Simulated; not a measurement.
NbTe: the effect of target pressure

Crystal: NbTe.

```
CELL_PARAMETERS angstrom
3.70297 0.00000 0.00000
-1.85149 3.20687 0.00000
0.00000 0.00000 3.69421
ATOMIC_POSITIONS crystal
Te 0.66667 0.33333 0.00000
Nb 0.00000 0.00000 0.50000
```

The cell comes from a database or a generator and needn't be the stable form of this composition.

Alike in all runs:

| Quantity | Value |
| --- | --- |
| Program | unnamed code |
| Task | relaxation of cell and atoms |
| Functional | PBEsol |
| Potentials or basis | built-in PAW |
| Cutoff | 420 eV (not typed: the program's choice for these potentials) |
| k mesh | 8 × 8 × 7 |
| Occupations | fermi-dirac, width 0.05 eV |
| Spin | no spin polarisation |

Each run relaxes the cell or the atoms first.

```tsv
target pressure	relaxed volume (Å³/atom)
0 GPa	?
2 GPa	20.65
5 GPa	20.22
10 GPa	19.60
20 GPa	18.59
30 GPa	17.71
```

Q: What does the run with target pressure 0 GPa give?

A: Relaxed volume 20.96 Å³/atom.

Worked out: In Murnaghan's law V^(-B') rises as a straight line in P. The other rows fit best with B' = 2.8, V0 = 20.92 Å³/atom and B0 = 141 GPa, which gives 20.92 Å³/atom at 0 GPa, against the run's 20.96.

Caveats: the plane-wave basis is chosen anew once the cell has moved, so the energies of steps on either side of that aren't comparable; the PAW data sets come from PBE, with cores solved anew for the run's functional, which leaves a small shift of forces and pressure; the volume moved by over 15 % (some runs).

Cost: 6 timed runs behind this (PBEsol cell relaxation; inputs of 2 atoms) needed 12 to 17 s of wall time each (median 12 s), on 2 threads of Arm Neoverse V1. Launch command: `dft run input.yaml --threads 2 --pin off --max-ram 5632MiB --backend cpu --events-out ev --progress --plain --runs-dir out`. The hosts were shared with other jobs. The program was a development build.
